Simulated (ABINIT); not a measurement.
# ErH (Fm-3m) in ABINIT: equation of state

Aim: energy against volume of ErH in PBE, for its equilibrium volume and stiffness.

Program: ABINIT 10.8.3 (patched build). These are calculated values, not measurements. Logs are shortened: lines on timing, memory, paths and dates and some standing lists are left out, and cuts for length are marked. The log counts tension as positive stress, the text compression.

**1. The crystal as given**

The structure is cubic, space group Fm-3m (No. 225). Conventional cell: a = 4.872 Å, b = 4.872 Å, c = 4.872 Å, α = 90.00°, β = 90.00°, γ = 90.00°. Around Er (site symmetry m-3m) lie 6 H at 2.44 Å. H (site symmetry m-3m) has 6 Er at 2.44 Å as nearest neighbours.

The cell comes from a database or a generator and needn't be the stable form of this composition.

**2. Equation of state, PBE, collinear spin, ferromagnetic start**

Contents of run.abi:

```
ndtset 7
getwfk -1
scalecart1 3*0.9795861087
scalecart2 3*0.9864848297
scalecart3 3*0.9932883884
scalecart4 3*1.0000000000
scalecart5 3*1.0066227096
scalecart6 3*1.0131594038
scalecart7 3*1.0196128224

pp_dirpath "./"
pseudos "Er.GGA_PBE-JTH.xml, H.GGA_PBE-JTH.xml"

acell 3*1.0
rprim
     0.0000000000     4.6030893807     4.6030893807
     4.6030893807     0.0000000000     4.6030893807
     4.6030893807     4.6030893807     0.0000000000
ntypat 2
znucl 68 1
natom 2
typat 1 2
xred
     0.0000000000     0.0000000000     0.0000000000
     0.5000000000     0.5000000000     0.5000000000

ecut 25.0
pawecutdg 47.0
pawxcdev 0

kptopt 1
ngkpt 9 9 9
nshiftk 1
shiftk 0.0 0.0 0.0

ixc 11

nband 20
occopt 3
tsmear 0.00183747

nsppol 2
spinat
     0.0000000000     0.0000000000     3.0000000000
     0.0000000000     0.0000000000     0.0000000000

nstep 100
tolvrs 1.0e-9

iomode 3
prtwf 1
prtden 0
prteig 0
prtebands 0
enunit 2
```

Potentials or basis: JTH PAW PBE v2.0.

Launch:

```bash
$ abinit run.abi > log 2>&1
```

run.abo:

```text
.Version 10.8.3 of ABINIT
 DATASET    1 : space group Fm -3 m (#225); Bravais cF (face-center cubic)
================================================================================
 Values of the parameters that define the memory need for DATASET  1.
     intxc =       0    ionmov =       0      iscf =      17    lmnmax =      32
     lnmax =       8     mgfft =      30  mpssoang =       4    mqgrid =    3001
     natom =       2  nloc_mem =       2    nspden =       2   nspinor =       1
    nsppol =       2      nsym =      48    n1xccc =       1    ntypat =       2
    occopt =       3   xclevel =       2
       mpw =        1113          nfft =       27000          nkpt =          35
 PAW method is used; the additional fine FFT grid is defined by:
   mgfftf=        40    nfftf =     64000
================================================================================
================================================================================
[... 71 lines left out ...]
 DATASET    7 : space group Fm -3 m (#225); Bravais cF (face-center cubic)
================================================================================
 Values of the parameters that define the memory need for DATASET  7.
     intxc =       0    ionmov =       0      iscf =      17    lmnmax =      32
     lnmax =       8     mgfft =      30  mpssoang =       4    mqgrid =    3001
     natom =       2  nloc_mem =       2    nspden =       2   nspinor =       1
    nsppol =       2      nsym =      48    n1xccc =       1    ntypat =       2
    occopt =       3   xclevel =       2
       mpw =        1258          nfft =       27000          nkpt =          35
 PAW method is used; the additional fine FFT grid is defined by:
   mgfftf=        45    nfftf =     91125
================================================================================
================================================================================

--------------------------------------------------------------------------------
------------- Echo of variables that govern the present computation ------------
--------------------------------------------------------------------------------
 -outvars: echo values of preprocessed input variables --------
            acell      1.0000000000E+00  1.0000000000E+00  1.0000000000E+00 Bohr
              amu      1.67260000E+02  1.00794000E+00
             ecut      2.50000000E+01 Hartree
           enunit           2
           getwfk          -1
              ixc          11
           jdtset        1    2    3    4    5    6    7
         kptrlatt        9    0    0      0    9    0      0    0    9
          kptrlen1     5.73917587E+01
          kptrlen2     5.77959393E+01
          kptrlen3     5.81945446E+01
          kptrlen4     5.85877629E+01
          kptrlen5     5.89757726E+01
          kptrlen6     5.93587429E+01
          kptrlen7     5.97368343E+01
            natom           2
            nband          20
[... 126 lines left out ...]
 getcut: wavevector=  0.0000  0.0000  0.0000  ngfft=  40  40  40
         ecut(hartree)=     47.000   => boxcut(ratio)=   2.03254

--- Pseudopotential description ------------------------------------------------
- pspini: atom type   1  psp file is ./Er.GGA_PBE-JTH.xml
 Pseudopotential format is: paw10
 basis_size (lnmax)=  8 (lmn_size= 32), orbitals=   0   0   1   1   2   2   3   3
 Spheres core radius: rc_sph= 2.51982086
 Shapefunction is SIN type: shapef(r)=[sin(pi*r/rshp)/(pi*r/rshp)]**2
 Radius for shape functions =  2.30549136
 Compensation charge density is not taken into account in XC energy/potential

- pspini: atom type   2  psp file is ./H.GGA_PBE-JTH.xml
 Pseudopotential format is: paw10
 basis_size (lnmax)=  3 (lmn_size=  5), orbitals=   0   0   1
 Spheres core radius: rc_sph= 0.99495033
 Shapefunction is SIN type: shapef(r)=[sin(pi*r/rshp)/(pi*r/rshp)]**2
 Radius for shape functions =  0.79672474
 Compensation charge density is not taken into account in XC energy/potential

   2.05672216E+03                                ecore*ucvol(ha*bohr**3)
--------------------------------------------------------------------------------

================================================================================

--- !BeginCycle
iteration_state: {dtset: 1, }
solver: {iscf: 17, nstep: 100, nline: 4, wfoptalg: 10, }
tolerances: {tolvrs: 1.00E-09, }
...
[... 1650 lines left out ...]
-Cartesian components of stress tensor (GPa)         [Pressure= -6.1638E-01 GPa]
- sigma(1 1)=  6.16378816E-01  sigma(3 2)=  0.00000000E+00
- sigma(2 2)=  6.16378816E-01  sigma(3 1)=  0.00000000E+00
- sigma(3 3)=  6.16378816E-01  sigma(2 1)=  0.00000000E+00

== END DATASET(S) ==============================================================
================================================================================

 -outvars: echo values of variables after computation  --------
            acell      1.0000000000E+00  1.0000000000E+00  1.0000000000E+00 Bohr
           etotal1    -1.9534415776E+02
           etotal2    -1.9534496644E+02
           etotal3    -1.9534557739E+02
           etotal4    -1.9534600763E+02
           etotal5    -1.9534627625E+02
           etotal6    -1.9534639689E+02
           etotal7    -1.9534638379E+02
            fcart1    -0.0000000000E+00 -0.0000000000E+00 -0.0000000000E+00
                      -0.0000000000E+00 -0.0000000000E+00 -0.0000000000E+00
            fcart2    -0.0000000000E+00 -0.0000000000E+00 -0.0000000000E+00
                      -0.0000000000E+00 -0.0000000000E+00 -0.0000000000E+00
            fcart3    -0.0000000000E+00 -0.0000000000E+00 -0.0000000000E+00
                      -0.0000000000E+00 -0.0000000000E+00 -0.0000000000E+00
            fcart4    -0.0000000000E+00 -0.0000000000E+00 -0.0000000000E+00
                      -0.0000000000E+00 -0.0000000000E+00 -0.0000000000E+00
            fcart5    -0.0000000000E+00 -0.0000000000E+00 -0.0000000000E+00
                      -0.0000000000E+00 -0.0000000000E+00 -0.0000000000E+00
[... 38 lines left out ...]
                       0.0000000000E+00  0.0000000000E+00  0.0000000000E+00
           xangst1     0.0000000000E+00  0.0000000000E+00  0.0000000000E+00
                       2.3861248213E+00  2.3861248213E+00  2.3861248213E+00
           xangst2     0.0000000000E+00  0.0000000000E+00  0.0000000000E+00
                       2.4029290708E+00  2.4029290708E+00  2.4029290708E+00
           xangst3     0.0000000000E+00  0.0000000000E+00  0.0000000000E+00
                       2.4195015193E+00  2.4195015193E+00  2.4195015193E+00
           xangst4     0.0000000000E+00  0.0000000000E+00  0.0000000000E+00
                       2.4358499984E+00  2.4358499984E+00  2.4358499984E+00
           xangst5     0.0000000000E+00  0.0000000000E+00  0.0000000000E+00
                       2.4519819255E+00  2.4519819255E+00  2.4519819255E+00
           xangst6     0.0000000000E+00  0.0000000000E+00  0.0000000000E+00
                       2.4679043321E+00  2.4679043321E+00  2.4679043321E+00
           xangst7     0.0000000000E+00  0.0000000000E+00  0.0000000000E+00
                       2.4836238918E+00  2.4836238918E+00  2.4836238918E+00
             xred      0.0000000000E+00  0.0000000000E+00  0.0000000000E+00
                       5.0000000000E-01  5.0000000000E-01  5.0000000000E-01
 Calculation completed.
```

Run time: 13 min. Hardware: 1 thread of Arm Neoverse V2, shared host; peak memory 0.23 GiB.

What came out:

| Property | Result |
| --- | --- |
| Equilibrium volume | 15.14 Å³/atom |
| Bulk modulus | 51 GPa |
| Pressure derivative of the bulk modulus | 4.1 |

Energy against volume, from the lowest point:
```csv
volume (Å³/atom),energy (meV/atom)
13.586,30.46
13.875,19.46
14.164,11.15
14.453,5.30
14.742,1.64
15.031,0.00
15.320,0.18
```

Caveat: pressures at fixed basis lie under the slope of the energies; the magnetic or orbital state may not be the lowest; without U or exact exchange the f levels are misplaced, which can close gaps and shift moments and volumes.
